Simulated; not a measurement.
**Te: guest atoms put in**

The task, for Te: put K on empty sites and find the uptake energy and the swelling.

Computed with an electronic-structure code (DFT PBE+D3(BJ), scalar-relativistic, plane waves, PAW, unless a step's input says otherwise).

3 further runs of the same task are left out: 3 set aside as unsound or not needed.

### 1 The starting structure

The structure is orthorhombic, space group Pmc2_1 (No. 26). Conventional cell: a = 3.138 Å, b = 4.474 Å, c = 8.934 Å, α = 90.00°, β = 90.00°, γ = 90.00°. Te (site symmetry m) is surrounded by 6 Te at 3.14 to 3.19 Å.

As a file:

```xyz
4
Lattice="3.1382 0.0000 0.0000 0.0000 4.4739 0.0000 0.0000 0.0000 8.9337" Properties=species:S:1:pos:R:3 pbc="T T T"
Te    1.5691    2.2632    6.7899
Te    1.5691    2.2107    2.3230
Te    1.5691    4.4648    0.0891
Te    1.5691    0.0091    4.5560
```

It goes back to an entry of the Materials Project, which need not be the stable form.

It is the result of an earlier relaxation at this level (volume 31.36 Å³/atom; gap on the mesh: none (metal)).

Its energy, with the smearing taken to zero, is -27921.4848 eV for the 4-atom cell on a 12×8×4 mesh; differences below count from it.

### 2 Next: 1 K put on empty site 1 in a repeat of 2 host cells

The empty site lies 2.68 Å from the nearest host atom; the cell of 2 host cells is widened for the start only if the site is tight.

The cell holds 8 Te, 1 K: a = 6.890 Å, b = 4.911 Å, c = 9.807 Å, α = 90.00°, β = 90.00°, γ = 90.00°.

### 3 Probe: one point at the start

input.yaml

```yaml
crystal:
  lattice:
    - [6.8902971305, 0.0, 0.0]
    - [0.0, 4.9114400168, 0.0]
    - [0.0, 0.0, 9.8074399468]
  atoms:
    - { symbol: Te, position: [0.25, 0.5058597904, 0.7600256453] }
    - { symbol: Te, position: [0.75, 0.5058597904, 0.7600256453] }
    - { symbol: Te, position: [0.25, 0.4941402096, 0.2600256453] }
    - { symbol: Te, position: [0.75, 0.4941402096, 0.2600256453] }
    - { symbol: Te, position: [0.25, 0.9979725924, 0.0099743547] }
    - { symbol: Te, position: [0.75, 0.9979725924, 0.0099743547] }
    - { symbol: Te, position: [0.25, 0.0020274076, 0.5099743547] }
    - { symbol: Te, position: [0.75, 0.0020274076, 0.5099743547] }
    - { symbol: K, position: [0.0, 0.0, 0.2666666667] }
basis:
  ecutwfc: 420
kpoints:
  mp_grid: { grid: [4, 4, 2] }
hamiltonian:
  xc: pbe
  dispersion: d3bj
scf:
  occupations: { method: gaussian, width: 0.1 }
output:
  forces: true
  stress: true
  eigenvalues: true
```

Launch:

```sh
> dft run input.yaml --threads 2 --pin off --max-ram 5120MiB --backend cpu --events-out ev --progress --plain --runs-dir out
```

The log of the run, shortened:

```text
Warning: RAYON_NUM_THREADS=2 ignored (pool sized by the plan → 2); use --threads N
[...]
Pseudopotentials: kind: paw
Pseudopotential: Te, paw, valence charge 16, recommended cutoff 420 eV (normal), Te.paw
Pseudopotential: K, paw, valence charge 9, recommended cutoff 420 eV (normal), K.paw
Functional definition: PBE
[...]
Crystal: 9 atoms, lattice volume = 331.896 Å³
Basis set: ecut = 420 eV, 6515 PW (Γ), exchange–correlation on 96×72×144 points (8 copies of the dense FFT grid, shifted against one another)
Bands: 83, of which v1, the nominal top of the filled ones, is band 69 counted from 1 (68 counted from 0)
Symmetry: 2 space group operations
Space group: Pm (ITA 6), of the structure as read, at distance tolerance 6.9e-5 Å
k-points: 18 of 32 (time reversal used)
[...]
SCF iter   1: F=—  HF=-57378.187115 eV  |F-HF|=—  |Δ(HF+E_count)|=         —  Δρ=1.42e-3  dr2=4.03e-2  ethr=1.77e-3  ⟨swp⟩=8.7  Hψ=6422  notcnv=0  defer=12
[...]
SCF iter   7: F=-57378.182323 eV  HF=-57378.182323 eV  |F-HF|=1.00e-8  |Δ(HF+E_count)|=   3.51e-8  Δρ=1.88e-6  dr2=1.52e-8  ethr=7.30e-11  ⟨swp⟩=12.9  Hψ=6907  notcnv=0
[...]
SCF converged after 7 iterations
Free energy (F): -57378.182323 eV
[...]
E sigma→0 (E₀):  -57378.164587 eV
Entropy (-TS):   -0.035471 eV (-3.941 meV/atom)
Fermi energy:    6.928153 eV
[...]
--- Forces (eV/Å), atoms counted from 1 ---
  atom   1  Te    -0.04512140     0.08216347     0.00030433
  atom   2  Te     0.04512140     0.08216347     0.00030433
  atom   3  Te     1.43667112     0.07132209    -0.04050692
  atom   4  Te    -1.43667112     0.07132209    -0.04050692
  atom   5  Te     0.61651989    -0.03407713    -1.01009013
  atom   6  Te    -0.61651989    -0.03407713    -1.01009013
  atom   7  Te     0.86693318     0.02727921     1.32844939
  atom   8  Te    -0.86693318     0.02727921     1.32844939
[...]
--- Stress (GPa, compression-positive) ---
       -3.314387       0.000000       0.000000
        0.000000      -3.288696       0.040444
        0.000000       0.040444      -2.952813
  P = ⅓ Tr σ = -3.1853 GPa (-31.853 kbar)
--- Band table (eV; the first three rows and the last of 18) ---
[...]
```

Wall time 19 s (2 threads of Arm Neoverse V1, shared host); peak memory 0.75 GiB.

Read-out: pressure -3.2 GPa, largest force 1.59 eV/Å, gap on this mesh none (metal). With stress or forces this large, a rough relaxation on a coarse mesh goes ahead of the careful one.

### 4 Rough relaxation on the coarse mesh

input.yaml, as its differences from that of step 3:

```diff
@@ -28 +28,6 @@
   eigenvalues: true
+relax:
+  adjacent_minimum: "off"
+  f_tol: 0.0325
+  max_steps: 70
+  cell: { stress_tol: 0.24 }
```

Launch:

```sh
> dft run input.yaml --threads 2 --pin off --max-ram 5120MiB --backend cpu --events-out ev --progress --plain --runs-dir out
```

The log of the run, shortened:

```text
Warning: RAYON_NUM_THREADS=2 ignored (pool sized by the plan → 2); use --threads N
[...]
Pseudopotentials: kind: paw
Pseudopotential: Te, paw, valence charge 16, recommended cutoff 420 eV (normal), Te.paw
Pseudopotential: K, paw, valence charge 9, recommended cutoff 420 eV (normal), K.paw
Functional definition: PBE
[...]
Crystal: 9 atoms, lattice volume = 331.896 Å³
Basis set: ecut = 420 eV, 6515 PW (Γ), exchange–correlation on 96×72×144 points (8 copies of the dense FFT grid, shifted against one another)
Bands: 83, of which v1, the nominal top of the filled ones, is band 69 counted from 1 (68 counted from 0)
Symmetry: 2 space group operations
Space group: Pm (ITA 6), of the structure as read, at distance tolerance 6.9e-5 Å
k-points: 18 of 32 (time reversal used)
[...]
relax step  16: F+E_penalty+E_count = -57381.73987809 eV  Δ(F+E_penalty+E_count) = -1.209e-1 eV  max|allowed force component| = 1.359e-1 eV/Å  Δτ_max = 0.1276 Å  P = -0.226 GPa  Ω = 306.468 Å³  energy of the carried Pulay correction = +3.119e-3 eV  (7 SCF iters, dr2 threshold 9.00e-7 eV, accepted)
[...]
relax step  20: F+E_penalty+E_count = -57381.81024207 eV  Δ(F+E_penalty+E_count) = -2.380e-2 eV  max|allowed force component| = 1.122e-1 eV/Å  Δτ_max = 0.0740 Å  P = +0.094 GPa  Ω = 300.023 Å³  energy of the carried Pulay correction = +3.949e-3 eV  (6 SCF iters, dr2 threshold 5.91e-7 eV, accepted)
relax step  21: F+E_penalty+E_count = -57381.81112755 eV  Δ(F+E_penalty+E_count) = -8.855e-4 eV  max|allowed force component| = 1.998e-1 eV/Å  Δτ_max = 0.0923 Å  P = +0.553 GPa  Ω = 298.711 Å³  energy of the carried Pulay correction = +4.121e-3 eV  (6 SCF iters, dr2 threshold 7.87e-7 eV, accepted)
```

### 5 More of the same log: 1 K put on empty site 1 of 2 host cells, relaxed

Output, continued:

```text
relax step  22: F+E_penalty+E_count = -57381.82598677 eV  Δ(F+E_penalty+E_count) = -1.486e-2 eV  max|allowed force component| = 3.583e-2 eV/Å  Δτ_max = 0.0258 Å  P = +0.141 GPa  Ω = 301.180 Å³  energy of the carried Pulay correction = +3.799e-3 eV  (5 SCF iters, dr2 threshold 9.00e-7 eV, accepted)
relax step  23: F+E_penalty+E_count = -57381.82902076 eV  Δ(F+E_penalty+E_count) = -3.034e-3 eV  max|allowed force component| = 2.365e-2 eV/Å  Δτ_max = 0.0197 Å  P = +0.013 GPa  Ω = 302.164 Å³  energy of the carried Pulay correction = +3.672e-3 eV  (6 SCF iters, dr2 threshold 8.02e-8 eV, accepted)
relax step  24: F+E_penalty+E_count = -57381.83111379 eV  Δ(F+E_penalty+E_count) = -2.093e-3 eV  max|allowed force component| = 1.617e-2 eV/Å  Δτ_max = 0.0513 Å  P = +0.041 GPa  Ω = 303.075 Å³  energy of the carried Pulay correction = +3.554e-3 eV  (8 SCF iters, accepted)
relax step  25: F+E_penalty+E_count = -57381.83853936 eV  Δ(F+E_penalty+E_count) = -7.426e-3 eV  max|allowed force component| = 1.603e-2 eV/Å  Δτ_max = 0.0000 Å  P = +0.111 GPa  Ω = 303.075 Å³  stress off target by 2.64e-1 GPa  SCF on the basis re-selected at this cell (its energy is not comparable with the rows above)  (6 SCF iters)
relax step  26: F+E_penalty+E_count = -57381.83973823 eV  Δ(F+E_penalty+E_count) = -1.199e-3 eV  max|allowed force component| = 1.809e-2 eV/Å  Δτ_max = 0.0092 Å  P = +0.007 GPa  Ω = 303.919 Å³  energy of the carried Pulay correction = -1.156e-4 eV  (6 SCF iters, dr2 threshold 1.74e-7 eV, accepted)
iter 1 solved again at ethr=4.69e-7 eV; its pass at ethr=3.10e-3 eV (dr2=6.42e-4 eV) is discarded
SCF iter   1: F=—  HF=-57381.839013 eV  |F-HF|=—  |Δ(HF+E_count)|=         —  Δρ=8.96e-5  dr2=5.86e-7  ethr=4.69e-7  ⟨swp⟩=3.7  Hψ=10194  notcnv=0
eigensolver tolerance schedule: the retry pair's looser diagonalisation over-reported the residual by 1095.76 of it (diagonalisation noise at 0.20 of the residual, at the tolerance the schedule requests for it); recorded, not acted on — ethr = c·dr2/N_el stays at c = 1.0e-1
preconditioner: auto → LDOS  [metal: Δε(μ)=0.002 eV  Ē_g=9.489 eV  σ=0.100 eV  W_gap=0.01  n_scr=68 (ndim 8)  ℏωp=15.8 eV  f_vac=0.059  D(μ)=7.00/eV (n_scr^D=50)  β→1.0]
SCF iter   2: F=—  HF=-57381.839836 eV  |F-HF|=—  |Δ(HF+E_count)|=   8.23e-4  Δρ=3.23e-6  dr2=8.12e-8  ethr=4.27e-10  ⟨swp⟩=3.0  Hψ=2893  notcnv=0
SCF iter   3: F=—  HF=-57381.839836 eV  |F-HF|=—  |Δ(HF+E_count)|=   2.85e-8  Δρ=2.47e-6  dr2=2.91e-8  ethr=5.92e-11  ⟨swp⟩=2.3  Hψ=2733  notcnv=0
SCF iter   4: F=-57381.839836 eV  HF=-57381.839836 eV  |F-HF|=8.80e-10  |Δ(HF+E_count)|=   1.91e-8  Δρ=4.28e-7  dr2=1.17e-9  ethr=1.51e-12  ⟨swp⟩=6.8  Hψ=6613  notcnv=0
SCF 27 converged in 4 iterations: F = -57381.839836 eV  dr2 = 1.17e-9
relax step  27: F+E_penalty+E_count = -57381.83983629 eV  Δ(F+E_penalty+E_count) = -9.806e-5 eV  max|allowed force component| = 1.810e-2 eV/Å  Δτ_max = 0.0000 Å  P = +0.007 GPa  Ω = 303.919 Å³  stress off target by 6.96e-2 GPa  SCF on the basis re-selected at this cell (its energy is not comparable with the rows above)  (4 SCF iters)
basis re-selected at this cell: Δ(F+E_penalty+E_count) = -9.806e-5 eV, ΔP = -0.000 GPa vs the last step (what re-selecting the basis moved, of the pressure what is left beyond the Pulay correction that the steps carried, after the strain that the cell walked since its last selection, with what the two solves' SCF thresholds leave and, on support functions, any second-order correction that the steps lacked; it is no measure of the basis error at this ecutwfc). This SCF's stress stands 6.96e-2 GPa from its target on what of the cell is left free (relax.cell.stress_tol is 2.40e-1 GPa) and its largest allowed force component is 1.81e-2 eV/Å (relax.f_tol is 3.25e-2 eV/Å): within both
SCF converged after 4 iterations
Free energy (F): -57381.839836 eV
Harris-Foulkes:  -57381.839836 eV  (|F-HF|=8.80e-10)
Internal energy: -57381.804832 eV  (E = F + TS)
E sigma→0 (E₀):  -57381.822334 eV
Entropy (-TS):   -0.035004 eV (-3.889 meV/atom)
Fermi energy:    8.329785 eV
--- Per-component energies (eV) ---
  E_band       = -2240.565206
  E_kinetic    = 1697.542691
  E_local      = -12118.121286  (includes V_loc(G=0)·N_el)
  E_nonlocal   = -2470.768288
  E_hartree    = 7355.868675
  E_xc         = -1129.306724
  E_vxc        = -997.369799  (∫ρ·V_xc dr)
  E_paw        = -38077.411235  (= ΣΔE_a)
  E_vpaw       = -3063.586953  (= ΣTr[D̂ρ^β])
  E_aug_tail   = -0.001505  (compensation charges beyond the density's cutoff)
  E_ewald      = -12635.918023
  E_disp       = -3.689138  (pairwise vdW)
  E_smearing   = -0.035004  (= −TS)
  E_closure    = 0.000000  (closes the sum)
  Σ components = -57381.839836   (vs F -57381.839836, Δ=0.00e0)
--- Forces (eV/Å), atoms counted from 1 ---
  atom   1  Te    -0.01809785    -0.00048619     0.00332893
  atom   2  Te     0.01809785    -0.00048619     0.00332893
  atom   3  Te    -0.00917756    -0.00386947     0.00503583
  atom   4  Te     0.00917756    -0.00386947     0.00503583
  atom   5  Te    -0.00444742    -0.00215296    -0.00740824
  atom   6  Te     0.00444742    -0.00215296    -0.00740824
  atom   7  Te    -0.00734719     0.00519191     0.00091357
  atom   8  Te     0.00734719     0.00519191     0.00091357
  atom   9  K      0.00000000     0.00262817    -0.00373663
  max |Σ_I F_I| component: 5.24e-6 eV/Å
--- Stress (GPa, compression-positive) ---
       -0.055687       0.000000       0.000000
        0.000000       0.008564       0.012121
        0.000000       0.012121       0.067143
  P = ⅓ Tr σ = 0.0067 GPa (0.067 kbar)
--- Band table (eV; the first three rows and the last of 18) ---
  k-point 0: bands = ["-29.2763", "-29.2743", "-29.2540", "-29.2520", "-29.2356", "-29.2234", "-29.2196", "-29.2188", "-29.2087", "-29.2033", "-29.2013", "-29.1999", "-29.1953", "-29.1931", "-29.1928", "-29.1893", "-29.1845", "-29.1772", "-29.1601", "-29.1306", "-28.5016", "-28.4991", "-28.4541", "-28.4511", "-28.4433", "-28.4411", "-28.4332", "-28.4302", "-28.4232", "-28.4217", "-28.4204", "-28.4196", "-28.3643", "-28.3624", "-28.3623", "-28.3615", "-28.3602", "-28.3596", "-28.3595", "-28.3573", "-21.8191", "-5.4583", "-5.4546", "-5.3781", "-5.3392", "-3.9708", "-3.6055", "-3.2159", "-2.1164", "-2.0450", "-1.1747", "-0.0510", "2.2464", "3.4472", "3.8738", "4.0358", "4.0667", "5.0670", "5.3776", "5.5158", "5.6269", "5.7074", "6.2480", "6.9226", "7.1637", "7.2389", "8.1936", "8.6021", "8.7276", "8.8098", "9.7481", "10.2296", "10.2586", "10.9636", "11.5183", "11.6603", "11.6619", "12.3708", "12.6525", "12.6847", "12.8585", "13.2246", "13.4571"]
  k-point 1: bands = ["-29.2763", "-29.2743", "-29.2540", "-29.2520", "-29.2356", "-29.2234", "-29.2196", "-29.2188", "-29.2087", "-29.2033", "-29.2013", "-29.1999", "-29.1953", "-29.1931", "-29.1928", "-29.1893", "-29.1845", "-29.1772", "-29.1601", "-29.1306", "-28.5016", "-28.4991", "-28.4541", "-28.4511", "-28.4433", "-28.4411", "-28.4332", "-28.4302", "-28.4232", "-28.4217", "-28.4204", "-28.4196", "-28.3643", "-28.3624", "-28.3623", "-28.3615", "-28.3602", "-28.3596", "-28.3594", "-28.3573", "-21.8191", "-5.5610", "-5.3777", "-5.3392", "-5.3194", "-4.1137", "-3.6063", "-2.9915", "-2.1751", "-2.1428", "-1.0899", "-0.1252", "2.2675", "3.3093", "3.8744", "4.2587", "4.4406", "4.7560", "4.9501", "5.3695", "5.6299", "5.9759", "6.6700", "6.9020", "7.1798", "7.2610", "8.0239", "8.3843", "8.8360", "8.8396", "9.7553", "9.8728", "10.4568", "10.8388", "10.9165", "11.7310", "11.9476", "12.3302", "12.9143", "13.0296", "13.2110", "13.5026", "13.5298"]
  k-point 2: bands = ["-29.2693", "-29.2654", "-29.2482", "-29.2465", "-29.2401", "-29.2284", "-29.2230", "-29.2190", "-29.2125", "-29.2082", "-29.2014", "-29.2001", "-29.1993", "-29.1963", "-29.1954", "-29.1929", "-29.1817", "-29.1774", "-29.1508", "-29.1328", "-28.5014", "-28.4989", "-28.4541", "-28.4511", "-28.4434", "-28.4412", "-28.4332", "-28.4302", "-28.4231", "-28.4217", "-28.4203", "-28.4196", "-28.3646", "-28.3626", "-28.3621", "-28.3618", "-28.3599", "-28.3599", "-28.3592", "-28.3570", "-21.8172", "-5.4295", "-5.4191", "-5.3622", "-5.0679", "-3.8161", "-3.2331", "-3.1225", "-2.6588", "-1.9159", "-1.1584", "-0.6944", "2.5933", "3.1349", "3.3721", "3.5984", "4.1456", "4.6133", "4.7706", "4.8377", "5.0150", "5.2298", "6.5617", "6.9022", "6.9372", "7.2896", "8.6474", "8.9185", "9.0609", "9.1764", "10.0640", "10.6628", "10.7930", "11.0818", "11.3819", "11.5257", "11.6438", "12.0000", "12.3869", "12.6622", "13.0180", "13.1856", "13.7230"]
  k-point 17: bands = ["-29.2479", "-29.2477", "-29.2471", "-29.2469", "-29.2334", "-29.2333", "-29.2326", "-29.2326", "-29.2075", "-29.2071", "-29.2068", "-29.2063", "-29.1883", "-29.1879", "-29.1875", "-29.1871", "-29.1732", "-29.1720", "-29.1720", "-29.1704", "-28.4782", "-28.4757", "-28.4479", "-28.4467", "-28.4449", "-28.4440", "-28.4384", "-28.4373", "-28.4354", "-28.4352", "-28.4282", "-28.4259", "-28.3644", "-28.3635", "-28.3616", "-28.3612", "-28.3608", "-28.3603", "-28.3583", "-28.3574", "-21.8154", "-5.4823", "-5.3771", "-5.3482", "-3.4019", "-3.3746", "-3.3649", "-3.3317", "-2.7519", "-2.6173", "-2.2608", "-2.2478", "3.3130", "3.3873", "3.4288", "3.4427", "5.2874", "5.5856", "5.5973", "5.6808", "6.4420", "6.4562", "6.5140", "6.5253", "6.7258", "6.8905", "7.3021", "7.4707", "7.4898", "7.6465", "7.7072", "7.8558", "10.1738", "10.3774", "10.4969", "10.5392", "13.3598", "13.4791", "13.6025", "13.6224", "14.1008", "14.1849", "14.6899"]
--- Relaxed structure (25 steps of the walk, 24 accepted, 2 SCFs on fresh bases) ---
  F+E_penalty+E_count = -57381.83983629 eV   max|allowed force component| = 1.810e-2 eV/Å   (the final SCF, on the basis selected at the relaxed cell)
  cell:  # Å, volume = 303.9185 Å³
    - [6.301764503717986, 0.0, 0.0]
    - [0.0, 4.4404307206552085, 0.5019783431395844]
    - [0.0, 1.002378617695763, 10.97431864165676]
  atoms:
    - { symbol: Te, position: [0.2505575804431408, 0.574711775799416, 0.7773840522225104] }
    - { symbol: Te, position: [0.7494424195568592, 0.574711775799416, 0.7773840522225104] }
    - { symbol: Te, position: [0.25978847091588797, 0.3740557678548413, 0.17929243389405528] }
    - { symbol: Te, position: [0.7402115290841124, 0.3740557678548413, 0.17929243389405528] }
    - { symbol: Te, position: [0.2503834704810844, 0.9823690401651767, -0.03359211885853661] }
    - { symbol: Te, position: [0.7496165295189153, 0.9823690401651767, -0.03359211885853661] }
    - { symbol: Te, position: [0.2598643917820763, 0.18039691460706211, 0.5642582941959005] }
    - { symbol: Te, position: [0.7401356082179239, 0.18039691460706211, 0.5642582941959005] }
    - { symbol: K, position: [0.0, -0.22306699685299253, 0.37198134379214076] }
```

Wall time 11 min (2 threads of Arm Neoverse V1, shared host); peak memory 0.92 GiB.

The steps of the relaxation:

```csv
step,energy from step 1 (eV/cell),largest force component (eV/Å),pressure (GPa),volume (Å³)
1,0.0000,1.4367,-3.19,331.90
2,-1.7710,1.0382,-2.17,309.26
3,-2.6861,0.4937,1.13,292.68
4,-2.7473,0.6529,0.49,302.86
5,-2.8258,0.4742,0.03,306.48
6,-2.8355,0.5143,0.61,303.22
7,-2.8390,0.5246,0.24,302.81
8,-2.8740,0.0905,0.12,306.59
9,-2.9066,0.4090,0.46,309.02
10,-2.9786,0.2992,0.13,313.45
11,-3.0595,0.1873,-0.11,315.58
12,-3.1389,0.1305,-0.25,316.21
13,-3.2100,0.1240,-0.31,315.52
14,-3.3527,0.4434,-0.20,307.38
15,-3.4367,0.5343,0.41,300.48
16,-3.5576,0.1359,-0.23,306.47
17x,-3.0047,0.9237,3.27,291.06
18,-3.5796,0.1771,0.02,302.70
19,-3.6041,0.0815,0.03,301.96
20,-3.6279,0.1122,0.09,300.02
21,-3.6288,0.1998,0.55,298.71
22,-3.6437,0.0358,0.14,301.18
23,-3.6467,0.0236,0.01,302.16
24,-3.6488,0.0162,0.04,303.08
25,-3.6562,0.0160,0.11,303.08
26,-3.6574,0.0181,0.01,303.92
27,-3.6575,0.0181,0.01,303.92
```

Step 1 is the start. Steps 25, 27 repeat the geometry before on a plane-wave basis chosen anew for that cell, so the energy can jump there without any move; the table keeps such jumps. 1 step was tried and not accepted (marked x).

| input's cell | before | after | change |
| --- | --- | --- | --- |
| a (Å) | 6.890 | 6.302 | -8.5 % |
| b (Å) | 4.911 | 4.469 | -9.0 % |
| c (Å) | 9.807 | 11.020 | +12.4 % |
| α (°) | 90.00 | 78.33 | -11.67° |
| volume (Å³/atom) | 36.88 | 33.77 | -8.4 % |

Largest move: K9, 1.37 Å, apart from the change of the cell.

[end of part 1 of 2]
